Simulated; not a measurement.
# TiAl: a line through an energy map, part 2 of 2

One line of a two-coordinate grid on TiAl (P-6m2, No. 187; 2 atoms in the cell): lattice constant a (and b) is varied, at lattice constant c = 4.370 Å.

DFT PBE, scalar-relativistic, plane waves, PAW.

### Step 8. Checking the result

The run converged and reported no error, with warnings (symmetry narrowed by mesh). Its log warns: «crystal.symmetry: narrowed to the stabiliser of the k-point mesh — unitary ops 12 → 2; excluded 10 operations that carry a point of the 18×17×11 mesh (shift [0, 0 ...»

In the input, kpoints.mp_grid.grid is [18, 17, 11]. The risk: uneven k-mesh. No harm here: the energy lies within 1 meV an atom of the sound run's.

The way back: set kpoints.mp_grid.grid to [18, 18, 10].

```csv
run,ending,energy change,pressure (GPa),gap (eV),force (eV/Å),cycles,time
step 6,converged,0,12.0,0.00,0.00,7,3 s
altered,converged,+0.1 meV/atom,12.0,0.00,0.00,7,13 s
```

Changing the k-point mesh leaves the energy as it was (+0.1 meV/atom). Cost: 13 s against 3 s.

### Step 9. Grid point (2.881 Å, 4.370 Å)

Contents of input.yaml:

```yaml
crystal:
  lattice:
    - [2.8809683428, 0.0, 0.0]
    - [-1.4404841714, 2.4949917724, 0.0]
    - [0.0, 0.0, 4.3695]
  atoms:
    - { symbol: Ti, position: [0.0, 0.0, 0.0] }
    - { symbol: Al, position: [0.3333333333, 0.6666666667, 0.5] }
basis:
  ecutwfc: 520.0
kpoints:
  mp_grid: { grid: [18, 18, 10] }
hamiltonian:
  xc: pbe
  pseudopotentials: { kind: paw, paw: { folder: soft_1 } }
scf:
  occupations: { method: gaussian, width: 0.15 }
output:
  forces: true
  stress: true
  eigenvalues: true
```

Started as:

```console
dft run input.yaml --threads 1 --pin off --max-ram 2048MiB --backend cpu --events-out ev --progress --plain --runs-dir out
```

Log:

```text
[... 32 lines left out ...]
SCF 1 converged in 7 iterations: F = -3037.598997 eV  dr2 = 6.79e-9
SCF converged after 7 iterations
Free energy (F): -3037.598997 eV
Harris-Foulkes:  -3037.598997 eV  (|F-HF|=1.42e-9)
Internal energy: -3037.569018 eV  (E = F + TS)
E sigma→0 (E₀):  -3037.584007 eV
Entropy (-TS):   -0.029980 eV (-14.990 meV/atom)
Fermi energy:    11.115540 eV
--- Per-component energies (eV) ---
  E_band       = -159.345577
  E_kinetic    = 305.630806
  E_local      = -1154.612104  (includes V_loc(G=0)·N_el)
  E_nonlocal   = 71.399489
  E_hartree    = 485.944057
  E_xc         = -154.902784
  E_vxc        = -176.014585  (∫ρ·V_xc dr)
  E_paw        = -1511.970963  (= ΣΔE_a)
  E_vpaw       = -177.637686  (= ΣTr[D̂ρ^β])
  E_aug_tail   = -0.000027  (compensation charges beyond the density's cutoff)
  E_ewald      = -1079.057490
  E_smearing   = -0.029980  (= −TS)
  E_closure    = -0.000000  (closes the sum)
  Σ components = -3037.598997   (vs F -3037.598997, Δ=0.00e0)
--- Forces (eV/Å), atoms counted from 1 ---
  atom   1  Ti     0.00000000     0.00000000     0.00000000
  atom   2  Al     0.00000000     0.00000000    -0.00000000
  max |Σ_I F_I| component: 6.71e-17 eV/Å
--- Stress (GPa, compression-positive) ---
        5.342403       0.000000       0.000000
        0.000000       5.342403      -0.000000
        0.000000      -0.000000      15.451897
  P = ⅓ Tr σ = 8.7122 GPa (87.122 kbar)
--- Band table (eV; the first three rows and the last of 222) ---
  k-point 0: bands = ["-45.2602", "-21.6170", "-21.1966", "-21.1966", "2.0685", "9.0254", "9.9103", "12.4010", "12.4010", "13.8539", "13.8539", "16.2275"]
  k-point 1: bands = ["-45.2602", "-21.6179", "-21.1966", "-21.1966", "2.1458", "8.5355", "10.2283", "12.4034", "12.4034", "13.8399", "13.8399", "16.4753"]
  k-point 2: bands = ["-45.2602", "-21.6204", "-21.1966", "-21.1966", "2.3684", "7.6982", "10.6114", "12.4098", "12.4098", "13.8036", "13.8036", "17.1437"]
  k-point 221: bands = ["-45.1573", "-21.5889", "-21.5836", "-21.5173", "8.8615", "8.8808", "10.3270", "10.4824", "11.1272", "12.4924", "15.0575", "16.2835"]
```

Wall time 3 s (1 thread of AMD EPYC 9R45 (Zen 5), shared host); peak memory 0.48 GiB.

On the map this point reads 46 meV/atom.

### Step 10. Grid point (2.917 Å, 4.370 Å)

Changes to input.yaml since step 9:

```diff
@@ -2,4 +2,4 @@
   lattice:
-    - [2.8809683428, 0.0, 0.0]
-    - [-1.4404841714, 2.4949917724, 0.0]
+    - [2.917, 0.0, 0.0]
+    - [-1.4585, 2.5261961028, 0.0]
     - [0.0, 0.0, 4.3695]
```

Started as:

```console
dft run input.yaml --threads 1 --pin off --max-ram 2048MiB --backend cpu --events-out ev --progress --plain --runs-dir out
```

Log:

```text
[... 32 lines left out ...]
SCF 1 converged in 7 iterations: F = -3037.617441 eV  dr2 = 1.03e-8
SCF converged after 7 iterations
Free energy (F): -3037.617441 eV
Harris-Foulkes:  -3037.617441 eV  (|F-HF|=3.26e-9)
Internal energy: -3037.586777 eV  (E = F + TS)
E sigma→0 (E₀):  -3037.602109 eV
Entropy (-TS):   -0.030664 eV (-15.332 meV/atom)
Fermi energy:    10.781313 eV
--- Per-component energies (eV) ---
  E_band       = -164.692626
  E_kinetic    = 304.513078
  E_local      = -1161.338943  (includes V_loc(G=0)·N_el)
  E_nonlocal   = 71.193739
  E_hartree    = 486.876572
  E_xc         = -154.500816
  E_vxc        = -175.478263  (∫ρ·V_xc dr)
  E_paw        = -1511.774659  (= ΣΔE_a)
  E_vpaw       = -177.335403  (= ΣTr[D̂ρ^β])
  E_aug_tail   = -0.000028  (compensation charges beyond the density's cutoff)
  E_ewald      = -1072.555721
  E_smearing   = -0.030664  (= −TS)
  E_closure    = -0.000000  (closes the sum)
  Σ components = -3037.617441   (vs F -3037.617441, Δ=0.00e0)
--- Forces (eV/Å), atoms counted from 1 ---
  atom   1  Ti    -0.00000000     0.00000000     0.00000000
  atom   2  Al     0.00000000     0.00000000     0.00000000
  max |Σ_I F_I| component: 4.39e-17 eV/Å
--- Stress (GPa, compression-positive) ---
        2.194684       0.000000       0.000000
        0.000000       2.194684       0.000000
        0.000000       0.000000      12.694259
  P = ⅓ Tr σ = 5.6945 GPa (56.945 kbar)
--- Band table (eV; the first three rows and the last of 222) ---
  k-point 0: bands = ["-45.6641", "-22.0152", "-21.6290", "-21.6290", "1.8707", "8.7646", "9.6805", "12.0193", "12.0193", "13.3954", "13.3954", "15.8869"]
  k-point 1: bands = ["-45.6641", "-22.0161", "-21.6289", "-21.6289", "1.9479", "8.2822", "9.9876", "12.0221", "12.0221", "13.3807", "13.3807", "16.1420"]
  k-point 2: bands = ["-45.6640", "-22.0185", "-21.6289", "-21.6289", "2.1707", "7.4466", "10.3613", "12.0292", "12.0292", "13.3427", "13.3427", "16.8297"]
  k-point 221: bands = ["-45.5756", "-21.9773", "-21.9724", "-21.9285", "8.5106", "8.5773", "9.9585", "10.1631", "10.7896", "12.1333", "14.6991", "15.7800"]
```

Wall time 3.1 s (1 thread of AMD EPYC 9R45 (Zen 5), shared host); peak memory 0.48 GiB.

On the map this point reads 37 meV/atom.

### Step 11. Point (2.953 Å, 4.370 Å)

Changes to input.yaml since step 10:

```diff
@@ -2,4 +2,4 @@
   lattice:
-    - [2.917, 0.0, 0.0]
-    - [-1.4585, 2.5261961028, 0.0]
+    - [2.953, 0.0, 0.0]
+    - [-1.4765, 2.5573730174, 0.0]
     - [0.0, 0.0, 4.3695]
```

Started as:

```console
dft run input.yaml --threads 1 --pin off --max-ram 2048MiB --backend cpu --events-out ev --progress --plain --runs-dir out
```

Log:

```text
Warning: RAYON_NUM_THREADS=1 ignored (pool sized by the plan → 1); use --threads N
[... 9 set-up lines as earlier in the session ...]
Crystal: 2 atoms, lattice volume = 32.998 Å³
Basis set: ecut = 520 eV, 917 PW (Γ), exchange–correlation on 48×48×72 points (8 copies of the dense FFT grid, shifted against one another)
Bands: 12, of which v1, the nominal top of the filled ones, is band 8 counted from 1 (7 counted from 0)
[... 1 set-up line as earlier in the session ...]
Space group: P-6m2 (ITA 187), of the structure as read, at distance tolerance 3.2e-5 Å
k-points: 222 of 3240 (time reversal used)
[... 8 set-up lines as earlier in the session ...]
SCF iter   1: F=—  HF=-3037.900006 eV  |F-HF|=—  |Δ(HF+E_count)|=         —  Δρ=4.42e-2  dr2=7.73e-1  ethr=3.10e-3  ⟨swp⟩=4.8  Hψ=13453  notcnv=0
preconditioner: auto → none  [metal: Δε(μ)=0.003 eV  Ē_g=5.334 eV  σ=0.150 eV  W_gap=0.01  n_scr=2 (ndim 8)  ℏωp=17.1 eV  f_vac=0.000  D(μ)=2.20/eV (n_scr^D=22)  sad-step TF]
SCF iter   2: F=—  HF=-3037.720639 eV  |F-HF|=—  |Δ(HF+E_count)|=   1.79e-1  Δρ=2.30e-2  dr2=2.64e-1  ethr=3.10e-3  ⟨swp⟩=2.0  Hψ=5335  notcnv=0  defer=37
SCF iter   3: F=—  HF=-3037.624424 eV  |F-HF|=—  |Δ(HF+E_count)|=   9.62e-2  Δρ=4.52e-3  dr2=1.20e-2  ethr=1.76e-3  ⟨swp⟩=2.0  Hψ=4360  notcnv=0  defer=37
SCF iter   4: F=—  HF=-3037.621510 eV  |F-HF|=—  |Δ(HF+E_count)|=   2.91e-3  Δρ=1.53e-3  dr2=1.18e-3  ethr=8.00e-5  ⟨swp⟩=2.4  Hψ=5614  notcnv=0  defer=31
SCF iter   5: F=—  HF=-3037.621188 eV  |F-HF|=—  |Δ(HF+E_count)|=   3.22e-4  Δρ=3.37e-4  dr2=7.52e-5  ethr=7.84e-6  ⟨swp⟩=1.9  Hψ=3377  notcnv=0  defer=31
SCF iter   6: F=—  HF=-3037.621181 eV  |F-HF|=—  |Δ(HF+E_count)|=   7.44e-6  Δρ=6.08e-5  dr2=1.75e-6  ethr=5.01e-7  ⟨swp⟩=2.3  Hψ=3352  notcnv=0  defer=31
SCF iter   7: F=-3037.621180 eV  HF=-3037.621180 eV  |F-HF|=6.32e-9  |Δ(HF+E_count)|=   1.63e-7  Δρ=6.16e-6  dr2=1.47e-8  ethr=6.67e-10  ⟨swp⟩=3.1  Hψ=9755  notcnv=0
the search or the solves at the SCF's close seem to have found levels that the self-consistency loop had missed (the run counts 1). By its estimate they hold under 1e-12 electrons; where the run keeps them, the occupations were computed again with them
SCF 1 converged in 7 iterations: F = -3037.621180 eV  dr2 = 1.47e-8
SCF converged after 7 iterations
Free energy (F): -3037.621180 eV
Harris-Foulkes:  -3037.621180 eV  (|F-HF|=6.32e-9)
Internal energy: -3037.590081 eV  (E = F + TS)
E sigma→0 (E₀):  -3037.605631 eV
Entropy (-TS):   -0.031099 eV (-15.550 meV/atom)
Fermi energy:    10.459238 eV
--- Per-component energies (eV) ---
  E_band       = -169.856509
  E_kinetic    = 303.459467
  E_local      = -1168.258423  (includes V_loc(G=0)·N_el)
  E_nonlocal   = 71.014079
  E_hartree    = 487.974287
  E_xc         = -154.110702
  E_vxc        = -174.957621  (∫ρ·V_xc dr)
  E_paw        = -1511.597212  (= ΣΔE_a)
  E_vpaw       = -177.062544  (= ΣTr[D̂ρ^β])
  E_aug_tail   = -0.000026  (compensation charges beyond the density's cutoff)
  E_ewald      = -1066.071551
  E_smearing   = -0.031099  (= −TS)
  E_closure    = 0.000000  (closes the sum)
  Σ components = -3037.621180   (vs F -3037.621180, Δ=0.00e0)
--- Forces (eV/Å), atoms counted from 1 ---
  atom   1  Ti     0.00000000     0.00000000     0.00000000
  atom   2  Al     0.00000000     0.00000000    -0.00000000
  max |Σ_I F_I| component: 4.16e-17 eV/Å
--- Stress (GPa, compression-positive) ---
       -0.641726       0.000000       0.000000
        0.000000      -0.641726      -0.000000
        0.000000      -0.000000      10.188152
  P = ⅓ Tr σ = 2.9682 GPa (29.682 kbar)
--- Band table (eV; the first three rows and the last of 222) ---
  k-point 0: bands = ["-46.0548", "-22.3997", "-22.0449", "-22.0449", "1.6802", "8.5157", "9.4600", "11.6499", "11.6499", "12.9550", "12.9550", "15.5542"]
  k-point 1: bands = ["-46.0548", "-22.4005", "-22.0449", "-22.0449", "1.7575", "8.0404", "9.7559", "11.6529", "11.6529", "12.9396", "12.9396", "15.8170"]
  k-point 2: bands = ["-46.0547", "-22.4027", "-22.0449", "-22.0449", "1.9805", "7.2066", "10.1192", "11.6608", "11.6608", "12.8999", "12.8999", "16.5247"]
  k-point 221: bands = ["-45.9787", "-22.3544", "-22.3497", "-22.3242", "8.1520", "8.3035", "9.6045", "9.8551", "10.4658", "11.7874", "14.3505", "15.2946"]
```

Wall time 4.1 s (1 thread of AMD EPYC 9R45 (Zen 5), shared host); peak memory 0.49 GiB.

On the map this point reads 35 meV/atom.

### Step 12. Point (2.989 Å, 4.370 Å)

Changes to input.yaml since step 11:

```diff
@@ -2,4 +2,4 @@
   lattice:
-    - [2.953, 0.0, 0.0]
-    - [-1.4765, 2.5573730174, 0.0]
+    - [2.989, 0.0, 0.0]
+    - [-1.4945, 2.5885499319, 0.0]
     - [0.0, 0.0, 4.3695]
```

Started as:

```console
dft run input.yaml --threads 1 --pin off --max-ram 2048MiB --backend cpu --events-out ev --progress --plain --runs-dir out
```

Log:

```text
Warning: RAYON_NUM_THREADS=1 ignored (pool sized by the plan → 1); use --threads N
[... 9 set-up lines as earlier in the session ...]
Crystal: 2 atoms, lattice volume = 33.808 Å³
Basis set: ecut = 520 eV, 917 PW (Γ), exchange–correlation on 48×48×72 points (8 copies of the dense FFT grid, shifted against one another)
Bands: 12, of which v1, the nominal top of the filled ones, is band 8 counted from 1 (7 counted from 0)
[... 2 set-up lines as earlier in the session ...]
k-points: 222 of 3240 (time reversal used)
[... 8 set-up lines as earlier in the session ...]
SCF iter   1: F=—  HF=-3037.887238 eV  |F-HF|=—  |Δ(HF+E_count)|=         —  Δρ=4.41e-2  dr2=7.83e-1  ethr=3.10e-3  ⟨swp⟩=4.9  Hψ=13400  notcnv=0
preconditioner: auto → none  [metal: Δε(μ)=0.009 eV  Ē_g=5.246 eV  σ=0.150 eV  W_gap=0.03  n_scr=2 (ndim 8)  ℏωp=16.9 eV  f_vac=0.000  D(μ)=2.17/eV (n_scr^D=22)  sad-step TF]
SCF iter   2: F=—  HF=-3037.708416 eV  |F-HF|=—  |Δ(HF+E_count)|=   1.79e-1  Δρ=2.29e-2  dr2=2.59e-1  ethr=3.10e-3  ⟨swp⟩=2.0  Hψ=5337  notcnv=0  defer=36
SCF iter   3: F=—  HF=-3037.614346 eV  |F-HF|=—  |Δ(HF+E_count)|=   9.41e-2  Δρ=4.31e-3  dr2=1.14e-2  ethr=1.73e-3  ⟨swp⟩=2.0  Hψ=4361  notcnv=0  defer=36
SCF iter   4: F=—  HF=-3037.611689 eV  |F-HF|=—  |Δ(HF+E_count)|=   2.66e-3  Δρ=1.51e-3  dr2=1.23e-3  ethr=7.59e-5  ⟨swp⟩=2.3  Hψ=5414  notcnv=0  defer=28
SCF iter   5: F=—  HF=-3037.611364 eV  |F-HF|=—  |Δ(HF+E_count)|=   3.26e-4  Δρ=3.54e-4  dr2=9.05e-5  ethr=8.20e-6  ⟨swp⟩=1.8  Hψ=3346  notcnv=0  defer=28
SCF iter   6: F=—  HF=-3037.611350 eV  |F-HF|=—  |Δ(HF+E_count)|=   1.35e-5  Δρ=6.69e-5  dr2=2.29e-6  ethr=6.03e-7  ⟨swp⟩=2.3  Hψ=3374  notcnv=0  defer=28
SCF iter   7: F=-3037.611350 eV  HF=-3037.611350 eV  |F-HF|=9.09e-9  |Δ(HF+E_count)|=   3.20e-7  Δρ=6.61e-6  dr2=1.89e-8  ethr=6.67e-10  ⟨swp⟩=3.0  Hψ=9865  notcnv=0
the search or the solves at the SCF's close seem to have found levels that the self-consistency loop had missed (the run counts 2). By its estimate they hold under 1e-12 electrons; where the run keeps them, the occupations were computed again with them
SCF 1 converged in 7 iterations: F = -3037.611350 eV  dr2 = 1.89e-8
SCF converged after 7 iterations
Free energy (F): -3037.611350 eV
Harris-Foulkes:  -3037.611350 eV  (|F-HF|=9.09e-9)
Internal energy: -3037.579994 eV  (E = F + TS)
E sigma→0 (E₀):  -3037.595672 eV
Entropy (-TS):   -0.031355 eV (-15.678 meV/atom)
Fermi energy:    10.147800 eV
--- Per-component energies (eV) ---
  E_band       = -174.845777
  E_kinetic    = 302.467587
  E_local      = -1175.362439  (includes V_loc(G=0)·N_el)
  E_nonlocal   = 70.859072
  E_hartree    = 489.229823
  E_xc         = -153.731941
  E_vxc        = -174.452008  (∫ρ·V_xc dr)
  E_paw        = -1511.437642  (= ΣΔE_a)
  E_vpaw       = -176.817458  (= ΣTr[D̂ρ^β])
  E_aug_tail   = -0.000027  (compensation charges beyond the density's cutoff)
  E_ewald      = -1059.604427
  E_smearing   = -0.031355  (= −TS)
  E_closure    = -0.000000  (closes the sum)
  Σ components = -3037.611350   (vs F -3037.611350, Δ=0.00e0)
--- Forces (eV/Å), atoms counted from 1 ---
  atom   1  Ti    -0.00000000     0.00000000     0.00000000
  atom   2  Al     0.00000000     0.00000000     0.00000000
  max |Σ_I F_I| component: 5.09e-17 eV/Å
--- Stress (GPa, compression-positive) ---
       -3.200836       0.000000       0.000000
        0.000000      -3.200836       0.000000
        0.000000       0.000000       7.934003
  P = ⅓ Tr σ = 0.5108 GPa (5.108 kbar)
--- Band table (eV; the first three rows and the last of 222) ---
  k-point 0: bands = ["-46.4328", "-22.7704", "-22.4457", "-22.4457", "1.4967", "8.2774", "9.2483", "11.2917", "11.2917", "12.5320", "12.5320", "15.2296"]
  k-point 1: bands = ["-46.4328", "-22.7712", "-22.4456", "-22.4456", "1.5739", "7.8092", "9.5328", "11.2950", "11.2950", "12.5159", "12.5159", "15.5005"]
  k-point 2: bands = ["-46.4327", "-22.7733", "-22.4456", "-22.4456", "1.7971", "6.9773", "9.8848", "11.3037", "11.3037", "12.4745", "12.4745", "16.2285"]
  k-point 221: bands = ["-46.3673", "-22.7206", "-22.7162", "-22.7048", "7.8046", "8.0394", "9.2640", "9.5579", "10.1545", "11.4543", "14.0113", "14.8263"]
```

Wall time 4.3 s (1 thread of AMD EPYC 9R45 (Zen 5), shared host); peak memory 0.5 GiB.

On the map this point reads 40 meV/atom.

### Step 13. Point (3.025 Å, 4.370 Å)

Changes to input.yaml since step 12:

```diff
@@ -2,4 +2,4 @@
   lattice:
-    - [2.989, 0.0, 0.0]
-    - [-1.4945, 2.5885499319, 0.0]
+    - [3.025, 0.0, 0.0]
+    - [-1.5125, 2.6197268464, 0.0]
     - [0.0, 0.0, 4.3695]
```

Started as:

```console
dft run input.yaml --threads 1 --pin off --max-ram 2048MiB --backend cpu --events-out ev --progress --plain --runs-dir out
```

Log:

```text
Warning: RAYON_NUM_THREADS=1 ignored (pool sized by the plan → 1); use --threads N
[... 9 set-up lines as earlier in the session ...]
Crystal: 2 atoms, lattice volume = 34.627 Å³
Basis set: ecut = 520 eV, 917 PW (Γ), exchange–correlation on 48×48×72 points (8 copies of the dense FFT grid, shifted against one another)
Bands: 12, of which v1, the nominal top of the filled ones, is band 8 counted from 1 (7 counted from 0)
[... 1 set-up line as earlier in the session ...]
Space group: P-6m2 (ITA 187), of the structure as read, at distance tolerance 3.3e-5 Å
k-points: 222 of 3240 (time reversal used)
[... 8 set-up lines as earlier in the session ...]
SCF iter   1: F=—  HF=-3037.861087 eV  |F-HF|=—  |Δ(HF+E_count)|=         —  Δρ=4.40e-2  dr2=7.91e-1  ethr=3.10e-3  ⟨swp⟩=4.8  Hψ=13388  notcnv=0
preconditioner: auto → none  [metal: Δε(μ)=0.009 eV  Ē_g=5.157 eV  σ=0.150 eV  W_gap=0.03  n_scr=2 (ndim 8)  ℏωp=16.7 eV  f_vac=0.000  D(μ)=2.21/eV (n_scr^D=22)  sad-step TF]
SCF iter   2: F=—  HF=-3037.683638 eV  |F-HF|=—  |Δ(HF+E_count)|=   1.77e-1  Δρ=2.29e-2  dr2=2.56e-1  ethr=3.10e-3  ⟨swp⟩=2.0  Hψ=5337  notcnv=0  defer=36
SCF iter   3: F=—  HF=-3037.591589 eV  |F-HF|=—  |Δ(HF+E_count)|=   9.20e-2  Δρ=4.08e-3  dr2=1.05e-2  ethr=1.71e-3  ⟨swp⟩=2.0  Hψ=4361  notcnv=0  defer=36
SCF iter   4: F=—  HF=-3037.589309 eV  |F-HF|=—  |Δ(HF+E_count)|=   2.28e-3  Δρ=1.46e-3  dr2=1.25e-3  ethr=7.01e-5  ⟨swp⟩=2.2  Hψ=4898  notcnv=0  defer=26
SCF iter   5: F=—  HF=-3037.588997 eV  |F-HF|=—  |Δ(HF+E_count)|=   3.12e-4  Δρ=3.66e-4  dr2=1.03e-4  ethr=8.34e-6  ⟨swp⟩=1.3  Hψ=3087  notcnv=0  defer=26
SCF iter   6: F=—  HF=-3037.588971 eV  |F-HF|=—  |Δ(HF+E_count)|=   2.52e-5  Δρ=7.10e-5  dr2=2.78e-6  ethr=6.88e-7  ⟨swp⟩=2.3  Hψ=3305  notcnv=0  defer=26
SCF iter   7: F=—  HF=-3037.588980 eV  |F-HF|=—  |Δ(HF+E_count)|=   8.79e-6  Δρ=7.15e-6  dr2=2.43e-8  ethr=6.67e-10  ⟨swp⟩=3.1  Hψ=9885  notcnv=0
SCF iter   8: F=-3037.588980 eV  HF=-3037.588980 eV  |F-HF|=9.50e-11  |Δ(HF+E_count)|=   3.26e-9  Δρ=5.98e-7  dr2=1.53e-10  ethr=1.62e-10  ⟨swp⟩=2.0  Hψ=7970  notcnv=0
SCF 1 converged in 8 iterations: F = -3037.588980 eV  dr2 = 1.53e-10
SCF converged after 8 iterations
Free energy (F): -3037.588980 eV
Harris-Foulkes:  -3037.588980 eV  (|F-HF|=9.50e-11)
Internal energy: -3037.557300 eV  (E = F + TS)
E sigma→0 (E₀):  -3037.573140 eV
Entropy (-TS):   -0.031680 eV (-15.840 meV/atom)
Fermi energy:    9.846411 eV
--- Per-component energies (eV) ---
  E_band       = -179.664869
  E_kinetic    = 301.535633
  E_local      = -1182.636300  (includes V_loc(G=0)·N_el)
  E_nonlocal   = 70.727611
  E_hartree    = 490.634208
  E_xc         = -153.364302
  E_vxc        = -173.961121  (∫ρ·V_xc dr)
  E_paw        = -1511.295140  (= ΣΔE_a)
  E_vpaw       = -176.599199  (= ΣTr[D̂ρ^β])
  E_aug_tail   = -0.000028  (compensation charges beyond the density's cutoff)
  E_ewald      = -1053.158981
  E_smearing   = -0.031680  (= −TS)
  E_closure    = 0.000000  (closes the sum)
  Σ components = -3037.588980   (vs F -3037.588980, Δ=0.00e0)
--- Forces (eV/Å), atoms counted from 1 ---
  atom   1  Ti    -0.00000000    -0.00000000     0.00000000
  atom   2  Al    -0.00000000    -0.00000000     0.00000000
  max |Σ_I F_I| component: 1.97e-17 eV/Å
--- Stress (GPa, compression-positive) ---
       -5.501421       0.000000       0.000000
        0.000000      -5.501421       0.000000
        0.000000       0.000000       5.915257
  P = ⅓ Tr σ = -1.6959 GPa (-16.959 kbar)
--- Band table (eV; the first three rows and the last of 222) ---
  k-point 0: bands = ["-46.7981", "-23.1274", "-22.8317", "-22.8317", "1.3197", "8.0490", "9.0449", "10.9444", "10.9444", "12.1257", "12.1257", "14.9131"]
  k-point 1: bands = ["-46.7981", "-23.1282", "-22.8317", "-22.8317", "1.3970", "7.5878", "9.3177", "10.9481", "10.9481", "12.1089", "12.1089", "15.1923"]
  k-point 2: bands = ["-46.7981", "-23.1302", "-22.8317", "-22.8317", "1.6204", "6.7579", "9.6576", "10.9576", "10.9576", "12.0657", "12.0657", "15.9410"]
  k-point 221: bands = ["-46.7418", "-23.0760", "-23.0719", "-23.0705", "7.4681", "7.7846", "8.9363", "9.2712", "9.8549", "11.1335", "13.6817", "14.3745"]
```

It took 3.6 s on 1 thread of AMD EPYC 9R45 (Zen 5), shared host; peak memory 0.49 GiB.

Energy on the map's scale: 51 meV/atom.

### Step 14. The line in numbers

This closing draws on all 2 parts.

```
lattice constant a (and b) (Å)  step  energy (meV/atom)  slope (meV/atom per Å)  pressure (GPa)
                         2.737     3                170                   −1413            24.1
                         2.773     4                124                   −1117            19.7
                         2.809     5                 89                    −845            15.7
                         2.845     6                 63                    −594            12.0
                         2.881     9                 46                    −364             8.7
                         2.917    10                 37                    −151             5.7
                         2.953    11                 35                      45             3.0
                         2.989    12                 40                     226             0.5
                         3.025    13                 51                     393            −1.7
```

Energies count from the relaxed crystal. Slopes come from the forces (and the stress, where the cell changes), not from differences of energies.

```csv
run,outcome
"step 7, run with mp_grid.grid [18, 17, 11] (against step 6)","converged, 7 SCF cycles"
```

What this shows: Along the line the energy is lowest at 2.953 Å, 35 meV/atom from the zero. Energies and slopes round the minimum, fitted together, put the minimum at 2.9445 Å, with a curvature of about 5300 meV/atom per Å². The highest point computed, at 2.737 Å, lies 135 meV/atom above the lowest. This is one cut through a surface in two coordinates; the map's lowest point lies off it.
